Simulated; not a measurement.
**CdTe: energies, forces and stress near the listed structure**

Aim: see how energy, forces, stress and gap of CdTe answer to random distortions, further strains and shifts, swapped elements. Nothing is relaxed unless a step says so.

The COD entry's cell or inner coordinates are ideal or old and differ from later refinements, so a difference from it is no clean test against experiment.

Computed with an electronic-structure code (DFT PBE, scalar-relativistic, plane waves, PAW, unless a step's input says otherwise).

4 further runs of the same task are left out: 2 that didn't finish, 2 set aside as unsound or not needed.

## 1. The starting structure

The structure is cubic, space group F-43m (No. 216). Conventional cell: a = 6.410 Å, b = 6.410 Å, c = 6.410 Å, α = 90.00°, β = 90.00°, γ = 90.00°. Cd (site symmetry -43m) has 4 Te at 2.78 Å as nearest neighbours. Te (site symmetry -43m) has 4 Cd at 2.78 Å as nearest neighbours.

As a file:

```
Cd Te
1.0
     0.00000    3.20500    3.20500
     3.20500    0.00000    3.20500
     3.20500    3.20500    0.00000
Cd Te
1 1
Direct
  0.00000 0.00000 0.00000
  0.75000 0.75000 0.75000
```

The structure comes from the Crystallography Open Database.

## 2. One element swapped, cell strained: Te → Se, first probe

Against the listed cell: Se takes all sites of Te, and lengths are scaled by 0.962 as a first guess of the size; strain xx, yy, zz, yz, xz, xy = -1.4, -1.4, -1.4, +0.0, +0.0, +0.0 %.

Contents of input.yaml:

```yaml
crystal:
  lattice:
    - [0.0, 3.0384256485, 3.0384256485]
    - [3.0384256485, 0.0, 3.0384256485]
    - [3.0384256485, 3.0384256485, 0.0]
  atoms:
    - { symbol: Cd, position: [0.0, 0.0, 0.0] }
    - { symbol: Se, position: [0.75, 0.75, 0.75] }
basis:
  ecutwfc: 420
kpoints:
  mp_grid: { grid: [6, 6, 6] }
hamiltonian:
  xc: pbe
scf:
  occupations: { method: gaussian, width: 0.1 }
output:
  forces: true
  stress: true
  eigenvalues: true
```

Command:

```bash
> dft run input.yaml --threads 1 --pin off --max-ram 1331MiB --backend cpu --events-out ev --progress --plain --runs-dir out
```

Standard output:

```text
[... 31 lines left out ...]
SCF 1 converged in 6 iterations: F = -13724.762471 eV  dr2 = 7.09e-9
SCF converged after 6 iterations
Free energy (F): -13724.762471 eV
Harris-Foulkes:  -13724.762471 eV  (|F-HF|=1.11e-8)
Internal energy: -13724.762471 eV  (E = F + TS)
E sigma→0 (E₀):  -13724.762471 eV
Entropy (-TS):   -0.000000 eV (-0.000 meV/atom)
Fermi energy:    7.834558 eV
--- Per-component energies (eV) ---
  E_band       = -888.754491
  E_kinetic    = 624.115638
  E_local      = -6369.001205  (includes V_loc(G=0)·N_el)
  E_nonlocal   = -562.368093
  E_hartree    = 3029.859932
  E_xc         = -281.241519
  E_vxc        = -320.198346  (∫ρ·V_xc dr)
  E_paw        = -5994.571968  (= ΣΔE_a)
  E_vpaw       = -321.020335  (= ΣTr[D̂ρ^β])
  E_aug_tail   = -0.000590  (compensation charges beyond the density's cutoff)
  E_ewald      = -4171.554665
  E_smearing   = -0.000000  (= −TS)
  E_closure    = 0.000000  (closes the sum)
  Σ components = -13724.762471   (vs F -13724.762471, Δ=0.00e0)
--- Forces (eV/Å), atoms counted from 1 ---
  atom   1  Cd    -0.00000000     0.00000000     0.00000000
  atom   2  Se     0.00000000    -0.00000000    -0.00000000
  max |Σ_I F_I| component: 6.48e-17 eV/Å
--- Stress (GPa, compression-positive) ---
        2.999940      -0.000000      -0.000000
       -0.000000       2.999940       0.000000
       -0.000000       0.000000       2.999940
  P = ⅓ Tr σ = 2.9999 GPa (29.999 kbar)
--- Band table (eV; the first three rows and the last of 16) ---
  k-point 0: bands = ["-94.1143", "-55.1840", "-55.1840", "-55.1840", "-39.1357", "-39.1357", "-39.1357", "-39.1322", "-39.1322", "-5.0869", "-0.4200", "-0.4200", "-0.4200", "-0.0423", "-0.0423", "7.5196", "7.5196", "7.5196", "8.1324", "13.4617", "13.4617", "13.4617"]
  k-point 1: bands = ["-94.1143", "-55.1841", "-55.1840", "-55.1840", "-39.1357", "-39.1357", "-39.1357", "-39.1322", "-39.1322", "-4.9941", "-0.3910", "-0.3910", "-0.3318", "-0.0433", "-0.0433", "5.8162", "7.3089", "7.3089", "9.4385", "13.2246", "13.7859", "13.7859"]
  k-point 2: bands = ["-94.1143", "-55.1842", "-55.1840", "-55.1840", "-39.1357", "-39.1357", "-39.1357", "-39.1322", "-39.1322", "-4.8056", "-0.3426", "-0.3426", "-0.0324", "-0.0324", "-0.0285", "3.9952", "6.9365", "6.9365", "9.9356", "14.0342", "14.0343", "14.0853"]
  k-point 15: bands = ["-94.1143", "-55.1843", "-55.1842", "-55.1841", "-39.1358", "-39.1357", "-39.1356", "-39.1322", "-39.1321", "-4.5927", "-0.2322", "-0.2104", "-0.1060", "-0.0147", "0.4168", "3.5005", "5.3749", "5.3852", "11.8885", "12.1658", "15.1019", "15.5678"]
```

Run time: 3.2 s. Hardware: 1 thread of an Arm CPU, shared host; peak memory 0.3 GiB.

## 3. Substitution of an element, cell strained: Te → Se

input.yaml: that of step 2 with these lines changed.

```diff
@@ -11,3 +11,3 @@
 kpoints:
-  mp_grid: { grid: [6, 6, 6] }
+  mp_grid: { grid: [8, 8, 8] }
 hamiltonian:
@@ -15,3 +15,3 @@
 scf:
-  occupations: { method: gaussian, width: 0.1 }
+  occupations: { method: gaussian, width: 0.02 }
 output:
```

Command:

```bash
> dft run input.yaml --threads 1 --pin off --max-ram 1331MiB --backend cpu --events-out ev --progress --plain --runs-dir out
```

Standard output:

```text
Warning: RAYON_NUM_THREADS=1 ignored (pool sized by the plan → 1); use --threads N
Engine: dft, aarch64-unknown-linux-gnu
Pseudopotentials: kind: paw
Pseudopotential: Cd, paw, valence charge 20, recommended cutoff 420 eV (normal), Cd.paw
Pseudopotential: Se, paw, valence charge 16, recommended cutoff 420 eV (normal), Se.paw
Functional definition: PBE
  parameter kappa = 0.804
  parameter beta = 0.06672455060314922
  exchange = pbe_x(kappa = kappa, mu = beta*pi^2/3)
  correlation = pbe_c(beta = beta)
Crystal: 2 atoms, lattice volume = 56.102 Å³
Basis set: ecut = 420 eV, 1067 PW (Γ), exchange–correlation on 60×60×60 points (8 copies of the dense FFT grid, shifted against one another)
Bands: 22, of which v1, the nominal top of the filled ones, is band 18 counted from 1 (17 counted from 0)
Symmetry: 24 space group operations
Space group: F-43m (ITA 216), of the structure as read, at distance tolerance 3.8e-5 Å
k-points: 29 of 512 (time reversal used)
Non-local potential: Cd, projectors of the file, l = 0: 3, l = 1: 2, l = 2: 2, l = 3: 1
Non-local potential: Se, projectors of the file, l = 0: 2, l = 1: 2, l = 2: 3, l = 3: 1
PAW form: soft (Blöchl's): semilocal exchange-correlation on the pseudo side does not see the compensation charge
PAW one-centre angular grid: Cd, 590 points (default); XC on 64 Gauss nodes
PAW one-centre angular grid: Se, 590 points (default); XC on 64 Gauss nodes
Initial density: superposition of atomic densities (neutral atoms: chi_scale 0, normalization atom), corrected by the library's trained network
Initial wavefunctions: pseudopotential atomic-orbital guess
Functional: x = pbe(κ = 0.804, μ = 0.2195149727645171), c = pbe(β = 0.06672455060314922)
SCF iter   1: F=—  HF=-13724.765897 eV  |F-HF|=—  |Δ(HF+E_count)|=         —  Δρ=9.54e-4  dr2=1.07e-3  ethr=1.77e-3  ⟨swp⟩=5.9  Hψ=2777  notcnv=0
preconditioner: auto → none  [insulator: Δε(μ)=0.603 eV  Ē_g=12.168 eV  σ=0.020 eV  W_gap=1.00  n_scr=14 (ndim 8)  ℏωp=21.0 eV  f_vac=0.200  D(μ)=0.00/eV (n_scr^D=0)  ε∞_Penn≈4.0]
SCF iter   2: F=—  HF=-13724.766424 eV  |F-HF|=—  |Δ(HF+E_count)|=   5.27e-4  Δρ=3.72e-4  dr2=6.22e-5  ethr=2.97e-6  ⟨swp⟩=2.0  Hψ=1253  notcnv=0
SCF iter   3: F=—  HF=-13724.766459 eV  |F-HF|=—  |Δ(HF+E_count)|=   3.50e-5  Δρ=1.56e-4  dr2=1.28e-5  ethr=1.73e-7  ⟨swp⟩=2.0  Hψ=1134  notcnv=0
SCF iter   4: F=—  HF=-13724.766478 eV  |F-HF|=—  |Δ(HF+E_count)|=   1.99e-5  Δρ=7.10e-5  dr2=3.31e-6  ethr=3.56e-8  ⟨swp⟩=2.0  Hψ=879  notcnv=0
SCF iter   5: F=—  HF=-13724.766485 eV  |F-HF|=—  |Δ(HF+E_count)|=   6.97e-6  Δρ=1.97e-5  dr2=2.12e-7  ethr=9.18e-9  ⟨swp⟩=2.0  Hψ=899  notcnv=0
SCF iter   6: F=-13724.766486 eV  HF=-13724.766486 eV  |F-HF|=1.28e-8  |Δ(HF+E_count)|=   4.93e-7  Δρ=3.89e-6  dr2=7.60e-9  ethr=2.78e-10  ⟨swp⟩=5.2  Hψ=2671  notcnv=0
SCF 1 converged in 6 iterations: F = -13724.766486 eV  dr2 = 7.60e-9
SCF converged after 6 iterations
Free energy (F): -13724.766486 eV
Harris-Foulkes:  -13724.766486 eV  (|F-HF|=1.28e-8)
Internal energy: -13724.766486 eV  (E = F + TS)
E sigma→0 (E₀):  -13724.766486 eV
Fermi energy:    7.823939 eV
--- Per-component energies (eV) ---
  E_band       = -888.843861
  E_kinetic    = 624.093905
  E_local      = -6368.903748  (includes V_loc(G=0)·N_el)
  E_nonlocal   = -562.370782
  E_hartree    = 3029.773980
  E_xc         = -281.239496
  E_vxc        = -320.195291  (∫ρ·V_xc dr)
  E_paw        = -5994.565089  (= ΣΔE_a)
  E_vpaw       = -321.013789  (= ΣTr[D̂ρ^β])
  E_aug_tail   = -0.000590  (compensation charges beyond the density's cutoff)
  E_ewald      = -4171.554665
  E_smearing   = -0.000000  (= −TS)
  E_closure    = -0.000000  (closes the sum)
  Σ components = -13724.766486   (vs F -13724.766486, Δ=0.00e0)
--- Forces (eV/Å), atoms counted from 1 ---
  atom   1  Cd    -0.00000000     0.00000000    -0.00000000
  atom   2  Se     0.00000000    -0.00000000     0.00000000
  max |Σ_I F_I| component: 6.48e-17 eV/Å
--- Stress (GPa, compression-positive) ---
        2.987660      -0.000000      -0.000000
        0.000000       2.987660       0.000000
       -0.000000       0.000000       2.987660
  P = ⅓ Tr σ = 2.9877 GPa (29.877 kbar)
--- Band table (eV; the first three rows and the last of 29) ---
  k-point 0: bands = ["-94.1141", "-55.1837", "-55.1837", "-55.1837", "-39.1423", "-39.1423", "-39.1423", "-39.1388", "-39.1388", "-5.0908", "-0.4199", "-0.4199", "-0.4199", "-0.0419", "-0.0419", "7.5163", "7.5163", "7.5163", "8.1309", "13.4609", "13.4609", "13.4609"]
  k-point 1: bands = ["-94.1141", "-55.1838", "-55.1838", "-55.1838", "-39.1423", "-39.1423", "-39.1423", "-39.1388", "-39.1388", "-5.0367", "-0.4026", "-0.4026", "-0.3718", "-0.0429", "-0.0429", "6.3090", "7.3905", "7.3905", "9.1265", "13.2480", "13.6640", "13.6640"]
  k-point 2: bands = ["-94.1141", "-55.1839", "-55.1838", "-55.1838", "-39.1424", "-39.1423", "-39.1423", "-39.1388", "-39.1388", "-4.9043", "-0.3647", "-0.3647", "-0.2078", "-0.0398", "-0.0398", "4.8490", "7.1128", "7.1128", "9.8223", "13.4785", "13.9810", "13.9810"]
  k-point 28: bands = ["-94.1141", "-55.1840", "-55.1839", "-55.1839", "-39.1424", "-39.1423", "-39.1423", "-39.1388", "-39.1388", "-4.5970", "-0.2329", "-0.2252", "-0.0762", "-0.0380", "0.4465", "3.5248", "5.2798", "5.2993", "12.5646", "12.7342", "13.9980", "15.1212"]
```

Wall time 5.5 s (1 thread of an Arm CPU, shared host); peak memory 0.33 GiB.

## 4. A change within a subgroup

What differs from the listed cell: strain xx, yy, zz, yz, xz, xy = +3.8, +4.2, +4.2, -1.0, -0.4, +0.4 %; atoms moved by 0.06 Å root mean square, at most 0.06 Å.

Contents of input.yaml:

```yaml
crystal:
  lattice:
    - [0.0, 3.30759205, 3.30759205]
    - [3.3153802, -0.020512, 3.32810405]
    - [3.3384562, 3.35118005, -0.043588]
  atoms:
    - { symbol: Cd, position: [-0.001306507, 0.014414493, -0.011801479] }
    - { symbol: Te, position: [0.751306507, 0.735585507, 0.761801479] }
basis:
  ecutwfc: 420
kpoints:
  mp_grid: { grid: [8, 8, 8] }
hamiltonian:
  xc: pbe
scf:
  occupations: { method: gaussian, width: 0.02 }
output:
  forces: true
  stress: true
  eigenvalues: true
  populations: true
```

Command:

```bash
> dft run input.yaml --threads 1 --pin off --max-ram 1331MiB --backend cpu --events-out ev --progress --plain --runs-dir out
```

Standard output:

```text
Warning: RAYON_NUM_THREADS=1 ignored (pool sized by the plan → 1); use --threads N
[... 3 set-up lines as earlier in the session ...]
Pseudopotential: Te, paw, valence charge 16, recommended cutoff 420 eV (normal), Te.paw
[... 5 set-up lines as earlier in the session ...]
Crystal: 2 atoms, lattice volume = 74.203 Å³
Basis set: ecut = 420 eV, 1451 PW (Γ), exchange–correlation on 64×64×64 points (8 copies of the dense FFT grid, shifted against one another)
Bands: 22, of which v1, the nominal top of the filled ones, is band 18 counted from 1 (17 counted from 0)
Symmetry: 2 space group operations
Space group: Cm (ITA 8), of the structure as read, at distance tolerance 4.2e-5 Å
k-points: 150 of 512 (time reversal used)
[... 1 set-up line as earlier in the session ...]
Non-local potential: Te, projectors of the file, l = 0: 2, l = 1: 2, l = 2: 2, l = 3: 2
[... 2 set-up lines as earlier in the session ...]
PAW one-centre angular grid: Te, 590 points (default); XC on 64 Gauss nodes
[... 3 set-up lines as earlier in the session ...]
SCF iter   1: F=—  HF=-15235.302291 eV  |F-HF|=—  |Δ(HF+E_count)|=         —  Δρ=1.45e-3  dr2=4.04e-3  ethr=1.77e-3  ⟨swp⟩=6.2  Hψ=15734  notcnv=0
preconditioner: auto → none  [insulator: Δε(μ)=0.478 eV  Ē_g=11.090 eV  σ=0.020 eV  W_gap=1.00  n_scr=14 (ndim 8)  ℏωp=18.3 eV  f_vac=0.213  D(μ)=0.00/eV (n_scr^D=0)  ε∞_Penn≈3.7]
SCF iter   2: F=—  HF=-15235.301482 eV  |F-HF|=—  |Δ(HF+E_count)|=   8.08e-4  Δρ=5.37e-4  dr2=2.20e-4  ethr=1.12e-5  ⟨swp⟩=2.7  Hψ=6625  notcnv=0
SCF iter   3: F=—  HF=-15235.301544 eV  |F-HF|=—  |Δ(HF+E_count)|=   6.17e-5  Δρ=1.92e-4  dr2=2.81e-5  ethr=6.11e-7  ⟨swp⟩=3.0  Hψ=6391  notcnv=0
SCF iter   4: F=—  HF=-15235.301590 eV  |F-HF|=—  |Δ(HF+E_count)|=   4.60e-5  Δρ=8.30e-5  dr2=6.62e-6  ethr=7.81e-8  ⟨swp⟩=2.4  Hψ=5164  notcnv=0
SCF iter   5: F=—  HF=-15235.301607 eV  |F-HF|=—  |Δ(HF+E_count)|=   1.65e-5  Δρ=2.26e-5  dr2=3.95e-7  ethr=1.84e-8  ⟨swp⟩=2.0  Hψ=4654  notcnv=0
SCF iter   6: F=-15235.301609 eV  HF=-15235.301609 eV  |F-HF|=4.44e-8  |Δ(HF+E_count)|=   2.15e-6  Δρ=3.46e-6  dr2=9.87e-9  ethr=2.78e-10  ⟨swp⟩=6.9  Hψ=14973  notcnv=0
SCF 1 converged in 6 iterations: F = -15235.301609 eV  dr2 = 9.87e-9
SCF converged after 6 iterations
Free energy (F): -15235.301609 eV
Harris-Foulkes:  -15235.301609 eV  (|F-HF|=4.44e-8)
Internal energy: -15235.301609 eV  (E = F + TS)
E sigma→0 (E₀):  -15235.301609 eV
Fermi energy:    6.591128 eV
--- Per-component energies (eV) ---
  E_band       = -824.658773
  E_kinetic    = 684.241556
  E_local      = -5612.571238  (includes V_loc(G=0)·N_el)
  E_nonlocal   = -276.740092
  E_hartree    = 2813.049814
  E_xc         = -300.249505
  E_vxc        = -324.693430  (∫ρ·V_xc dr)
  E_paw        = -8746.086876  (= ΣΔE_a)
  E_vpaw       = -920.998034  (= ΣTr[D̂ρ^β])
  E_aug_tail   = -0.000161  (compensation charges beyond the density's cutoff)
  E_ewald      = -3796.945107
  E_smearing   = -0.000000  (= −TS)
  E_closure    = 0.000000  (closes the sum)
  Σ components = -15235.301609   (vs F -15235.301609, Δ=0.00e0)
--- Forces (eV/Å), atoms counted from 1 ---
  atom   1  Cd    -0.08847685     0.32450860    -0.32450860
  atom   2  Te     0.08848525    -0.32449378     0.32449378
  max |Σ_I F_I| component: 1.48e-5 eV/Å
--- Stress (GPa, compression-positive) ---
       -0.443161      -0.913058       0.913058
       -0.913059      -0.574202       0.097637
        0.913059       0.097637      -0.574202
  P = ⅓ Tr σ = -0.5305 GPa (-5.305 kbar)
--- Band table (eV; the first three rows and the last of 150) ---
  k-point 0: bands = ["-95.6574", "-56.7218", "-56.7193", "-56.7176", "-29.5663", "-29.5600", "-29.5475", "-29.5340", "-29.5335", "-4.4426", "-1.7825", "-1.7450", "-1.6946", "-1.5391", "-1.5373", "6.1694", "6.3363", "6.3391", "6.8432", "10.8144", "11.0283", "11.0817"]
  k-point 1: bands = ["-95.6574", "-56.7218", "-56.7193", "-56.7176", "-29.5662", "-29.5600", "-29.5475", "-29.5339", "-29.5335", "-4.3994", "-1.7759", "-1.7399", "-1.6548", "-1.5391", "-1.5364", "5.1946", "6.0908", "6.2464", "7.6894", "10.7981", "11.1620", "11.2664"]
  k-point 2: bands = ["-95.6574", "-56.7219", "-56.7193", "-56.7176", "-29.5662", "-29.5600", "-29.5475", "-29.5338", "-29.5335", "-4.2950", "-1.7600", "-1.7291", "-1.5457", "-1.5324", "-1.5251", "3.9075", "5.8718", "6.0443", "8.0653", "11.3583", "11.4016", "11.6121"]
  k-point 149: bands = ["-95.6574", "-56.7219", "-56.7193", "-56.7176", "-29.5661", "-29.5600", "-29.5473", "-29.5340", "-29.5333", "-4.0260", "-1.6705", "-1.6283", "-1.5577", "-1.5366", "-1.0776", "2.5125", "4.2572", "4.4885", "10.2629", "11.0042", "11.7669", "12.6645"]
--- Löwdin populations: 2 sites ---
  site symbol       q [e]
     0     Cd     18.8846
     1     Te     16.9099
  spilling = 0.005709 (of n_electrons = 36.000000)
```

Wall time 49 s (1 thread of an Arm CPU, shared host); peak memory 0.5 GiB.

Per atom:

| atom | Löwdin electrons |
| --- | --- |
| Cd1 | 18.88 |
| Te2 | 16.91 |

The Löwdin counts miss 0.21 of the 36 electrons, which the atomic orbitals do not span, so they are no charges.

Sizes of the forces (eV/Å): Cd1 0.47, Te2 0.47.

## 5. A random distortion, cell strained

The change: strain xx, yy, zz, yz, xz, xy = +3.0, -1.4, +3.2, -0.3, +0.9, +1.2 %; atoms moved by 0.10 Å root mean square, at most 0.10 Å.

Contents of input.yaml:

```yaml
crystal:
  lattice:
    - [0.0655102, 3.15214955, 3.2996116]
    - [3.3286489, 0.0299988, 3.335123]
    - [3.3394177, 3.19842975, 0.01923]
  atoms:
    - { symbol: Cd, position: [-0.0053322933, 0.0255288612, -0.0167862715] }
    - { symbol: Te, position: [0.7553322933, 0.7244711388, 0.7667862715] }
basis:
  ecutwfc: 420
kpoints:
  mp_grid: { grid: [8, 8, 8] }
hamiltonian:
  xc: pbe
scf:
  occupations: { method: gaussian, width: 0.02 }
output:
  forces: true
  stress: true
  eigenvalues: true
```

Command:

```bash
> dft run input.yaml --threads 1 --pin off --max-ram 1331MiB --backend cpu --events-out ev --progress --plain --runs-dir out
```

Standard output:

```text
Warning: RAYON_NUM_THREADS=1 ignored (pool sized by the plan → 1); use --threads N
[... 9 set-up lines as earlier in the session ...]
Crystal: 2 atoms, lattice volume = 69.005 Å³
Basis set: ecut = 420 eV, 1357 PW (Γ), exchange–correlation on 64×64×64 points (8 copies of the dense FFT grid, shifted against one another)
Bands: 22, of which v1, the nominal top of the filled ones, is band 18 counted from 1 (17 counted from 0)
Symmetry: 1 space group operations
Space group: P1 (ITA 1), of the structure as read, at distance tolerance 4.1e-5 Å
k-points: 260 of 512 (time reversal used)
[... 8 set-up lines as earlier in the session ...]
SCF iter   1: F=—  HF=-15235.197998 eV  |F-HF|=—  |Δ(HF+E_count)|=         —  Δρ=1.40e-3  dr2=3.29e-3  ethr=1.77e-3  ⟨swp⟩=6.2  Hψ=27432  notcnv=0
preconditioner: auto → none  [insulator: Δε(μ)=0.634 eV  Ē_g=11.388 eV  σ=0.020 eV  W_gap=1.00  n_scr=14 (ndim 8)  ℏωp=19.0 eV  f_vac=0.193  D(μ)=0.00/eV (n_scr^D=0)  ε∞_Penn≈3.8]
SCF iter   2: F=—  HF=-15235.197293 eV  |F-HF|=—  |Δ(HF+E_count)|=   7.05e-4  Δρ=5.45e-4  dr2=2.08e-4  ethr=9.15e-6  ⟨swp⟩=2.3  Hψ=11305  notcnv=0
SCF iter   3: F=—  HF=-15235.197336 eV  |F-HF|=—  |Δ(HF+E_count)|=   4.28e-5  Δρ=2.08e-4  dr2=2.89e-5  ethr=5.78e-7  ⟨swp⟩=3.0  Hψ=10443  notcnv=0
SCF iter   4: F=—  HF=-15235.197364 eV  |F-HF|=—  |Δ(HF+E_count)|=   2.80e-5  Δρ=7.91e-5  dr2=4.88e-6  ethr=8.03e-8  ⟨swp⟩=2.0  Hψ=7877  notcnv=0
SCF iter   5: F=—  HF=-15235.197374 eV  |F-HF|=—  |Δ(HF+E_count)|=   1.03e-5  Δρ=2.23e-5  dr2=2.84e-7  ethr=1.36e-8  ⟨swp⟩=2.0  Hψ=8060  notcnv=0
SCF iter   6: F=-15235.197375 eV  HF=-15235.197375 eV  |F-HF|=3.15e-8  |Δ(HF+E_count)|=   1.10e-6  Δρ=4.03e-6  dr2=1.14e-8  ethr=2.78e-10  ⟨swp⟩=6.6  Hψ=25544  notcnv=0
SCF 1 converged in 6 iterations: F = -15235.197375 eV  dr2 = 1.14e-8
SCF converged after 6 iterations
Free energy (F): -15235.197375 eV
Harris-Foulkes:  -15235.197375 eV  (|F-HF|=3.15e-8)
Internal energy: -15235.197375 eV  (E = F + TS)
E sigma→0 (E₀):  -15235.197375 eV
Fermi energy:    7.696443 eV
--- Per-component energies (eV) ---
  E_band       = -796.510746
  E_kinetic    = 685.753118
  E_local      = -5461.415049  (includes V_loc(G=0)·N_el)
  E_nonlocal   = -276.788456
  E_hartree    = 2751.179407
  E_xc         = -301.117017
  E_vxc        = -325.892246  (∫ρ·V_xc dr)
  E_paw        = -8745.862971  (= ΣΔE_a)
  E_vpaw       = -920.529326  (= ΣTr[D̂ρ^β])
  E_aug_tail   = -0.000175  (compensation charges beyond the density's cutoff)
  E_ewald      = -3886.946233
  E_smearing   = -0.000000  (= −TS)
  E_closure    = 0.000000  (closes the sum)
  Σ components = -15235.197375   (vs F -15235.197375, Δ=0.00e0)
--- Forces (eV/Å), atoms counted from 1 ---
  atom   1  Cd    -0.53588793     0.65570979    -0.87249534
  atom   2  Te     0.53587877    -0.65570127     0.87247570
  max |Σ_I F_I| component: 1.96e-5 eV/Å
--- Stress (GPa, compression-positive) ---
        2.731089      -3.089240       1.828687
       -3.089240       2.966923      -1.377757
        1.828688      -1.377757       2.365282
  P = ⅓ Tr σ = 2.6878 GPa (26.878 kbar)
--- Band table (eV; the first three rows and the last of 260) ---
  k-point 0: bands = ["-94.8683", "-55.9428", "-55.9284", "-55.9227", "-28.7486", "-28.7319", "-28.7202", "-28.6919", "-28.6904", "-3.8865", "-1.0908", "-1.0038", "-0.9474", "-0.7656", "-0.7542", "7.0069", "7.3343", "7.3684", "8.0245", "11.7280", "11.9215", "12.2060"]
  k-point 1: bands = ["-94.8683", "-55.9428", "-55.9284", "-55.9227", "-28.7486", "-28.7319", "-28.7201", "-28.6919", "-28.6904", "-3.8351", "-1.0827", "-0.9990", "-0.9036", "-0.7643", "-0.7522", "6.1568", "6.9026", "7.2695", "8.8336", "11.7689", "12.0145", "12.4052"]
  k-point 2: bands = ["-94.8683", "-55.9428", "-55.9284", "-55.9227", "-28.7486", "-28.7319", "-28.7200", "-28.6919", "-28.6902", "-3.7107", "-1.0623", "-0.9907", "-0.7905", "-0.7501", "-0.7263", "4.7435", "6.6294", "7.0645", "9.1056", "12.1592", "12.5670", "12.7394"]
  k-point 259: bands = ["-94.8683", "-55.9428", "-55.9284", "-55.9227", "-28.7484", "-28.7320", "-28.7202", "-28.6914", "-28.6904", "-3.5127", "-1.0270", "-0.9597", "-0.7731", "-0.7303", "-0.4301", "3.0097", "6.4582", "6.7320", "9.1269", "11.9789", "13.1131", "14.2657"]
```

Run time: 62 s. Hardware: 1 thread of an Arm CPU, shared host; peak memory 0.61 GiB.

[end of part 1 of 2]
